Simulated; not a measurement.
# MgZn2O3 (P-3m1): scan of the Hubbard U

What does the Hubbard U change in MgZn2O3 (P-3m1)? The task is a scan of the Hubbard U, for MgZn2O3 (P-3m1).

All numbers are computed with an electronic-structure code, driven from Python. Level of theory: DFT PBEsol+U, plane waves, PAW.

### 1 Starting point

It takes space group P-3m1 (No. 164, trigonal). Conventional cell: a = 3.053 Å, b = 3.053 Å, c = 7.452 Å, α = 90.00°, β = 90.00°, γ = 120.00°. Mg (site symmetry -3m) has 6 O at 2.13 Å as nearest neighbours. Zn (site symmetry 3m) is surrounded by 6 O at 2.16 to 2.17 Å. O (site symmetry 3m) has 3 Mg at 2.13 Å and 3 Zn at 2.17 Å as nearest neighbours. O (site symmetry -3m) is surrounded by 6 Zn at 2.16 Å.

No structure file is read: the coordinates are typed or built in the script.

### 2 The code

The input, mgzn2o3_plus_u.py:

```python
"""How the states of MgZn2O3 follow the Hubbard U."""

import dft as az
import numpy as np


def count_gap(report):
    # lowest empty less highest filled band, counting bands; zero where they overlap
    return max(report.get("gap_by_band_count_ev") or 0.0, 0.0)

cell = (
    az.Lattice.of((3.052599, 0.0, 0.0), (-1.5263, 2.643628, 0.0), (0.0, 0.0, 7.452043))
    .atom("Mg", (0.0, 0.0, 0.0))
    .atom("Zn", (1 / 3, 2 / 3, 0.668416))
    .atom("Zn", (2 / 3, 1 / 3, 0.331584))
    .atom("O", (1 / 3, 2 / 3, 0.1607))
    .atom("O", (2 / 3, 1 / 3, 0.8393))
    .atom("O", (0.0, 0.0, 0.5))
)

calculation = (
    cell.calculation()
    .functional("PBEsol")
    .basis(450)
    .kpoints(12, 12, 4)
    .occupations("fixed")
    .band_table()
)
rows = []
for u in [2.0, 4.0, 6.0, 8.0]:
    report = calculation.hubbard("Zn", "d", u_eff=u).run(threads=1).report
    shell = report["hubbard"]["n_scf"]
    rows.append((u, count_gap(report), sum(shell) / len(shell), report["n_iterations"]))
print("      U_eff eV  gap by band count eV  Zn d occupation (projector)      iterations")
for row in rows:
    print(f"{str(row[0]):>14s}  {row[1]:20.3f}  {row[2]:27.4f}  {row[3]:14d}")
print("eigenvalues of the first occupation matrix at the last U, by spin:")
for channel in report["hubbard"]["n_eig"][0]:
    print("  ", " ".join(f"{n:.3f}" for n in channel))
```

### 3 What the engine is handed

The engine receives this input (first run):

```yaml
crystal:
  lattice:
    - [3.052599, 0.0, 0.0]
    - [-1.5263, 2.643628, 0.0]
    - [0.0, 0.0, 7.452043]
  atoms:
    - { symbol: Mg, position: [0.0, 0.0, 0.0] }
    - { symbol: Zn, position: [0.3333333333333333, 0.6666666666666666, 0.668416] }
    - { symbol: Zn, position: [0.6666666666666666, 0.3333333333333333, 0.331584] }
    - { symbol: O, position: [0.3333333333333333, 0.6666666666666666, 0.1607] }
    - { symbol: O, position: [0.6666666666666666, 0.3333333333333333, 0.8393] }
    - { symbol: O, position: [0.0, 0.0, 0.5] }
basis:
  ecutwfc: 450.0
kpoints:
  mp_grid:
    grid: [12, 12, 4]
hamiltonian:
  xc: pbesol
  hubbard:
    - { species: Zn, l: d, u_eff: 2.0 }
scf:
  occupations:
    method: fixed
output:
  eigenvalues: true
```

### 4 Running it

Command:

```bash
$ python mgzn2o3_plus_u.py
```

Standard output:

```text
      U_eff eV  gap by band count eV  Zn d occupation (projector)      iterations
           2.0                 1.775                       9.9898              10
           4.0                 1.879                       9.9910               9
           6.0                 1.959                       9.9919              10
           8.0                 2.021                       9.9927              10
eigenvalues of the first occupation matrix at the last U, by spin:
   0.999 0.999 1.000 1.000 1.000
```

Run time: 38 s. Hardware: 1 thread of Arm Neoverse V1, shared host; peak memory 0.5 GiB.

### 5 What changed from run to run

The engine's inputs for the other runs:

Run 2, against run 1:

```diff
@@ -21 +21 @@
-    - { species: Zn, l: d, u_eff: 2.0 }
+    - { species: Zn, l: d, u_eff: 4.0 }
```

Run 3, against run 1:

```diff
@@ -21 +21 @@
-    - { species: Zn, l: d, u_eff: 2.0 }
+    - { species: Zn, l: d, u_eff: 6.0 }
```

Run 4, against run 1:

```diff
@@ -21 +21 @@
-    - { species: Zn, l: d, u_eff: 2.0 }
+    - { species: Zn, l: d, u_eff: 8.0 }
```

A comment line of the script is reworded here; the code is as run.

### 6 The runs side by side

One row for each of the 4 runs:

| run | U (eV) | energy (eV/atom) | gap on the mesh (eV) | SCF cycles | CPU time (s) |
| --- | --- | --- | --- | --- | --- |
| 1 | 2.0 | -1693.2718 | 1.78 | 10 | 10 |
| 2 | 4.0 | -1693.2687 | 1.88 | 9 | 8.8 |
| 3 | 6.0 | -1693.2658 | 1.96 | 10 | 8.9 |
| 4 | 8.0 | -1693.2632 | 2.02 | 10 | 8.9 |

Totals under unlike functionals or potentials can't be compared directly.

### 7 Summary of results

```
       quantity                                value
  runs compared                                    4
gap on the mesh  1.78 (U = 2.0) to 2.02 eV (U = 8.0)
```

What this shows: From U = 2 to 8 eV the gap on the mesh goes from 1.78 eV to 2.02 eV. Notes:
- Under fixed occupations the level called the Fermi level is the highest filled one on the SCF mesh; off the mesh a filled band can lie a little above it.
- This cell is a computed structure, which may not be the phase found in nature.
- Gaps and levels are Kohn-Sham values on a finite set of k-points.
- Shell occupations and the effect of U depend on the projectors; a run with no .spin step is spin-unpolarised, and each U may end in a state that isn't the lowest.
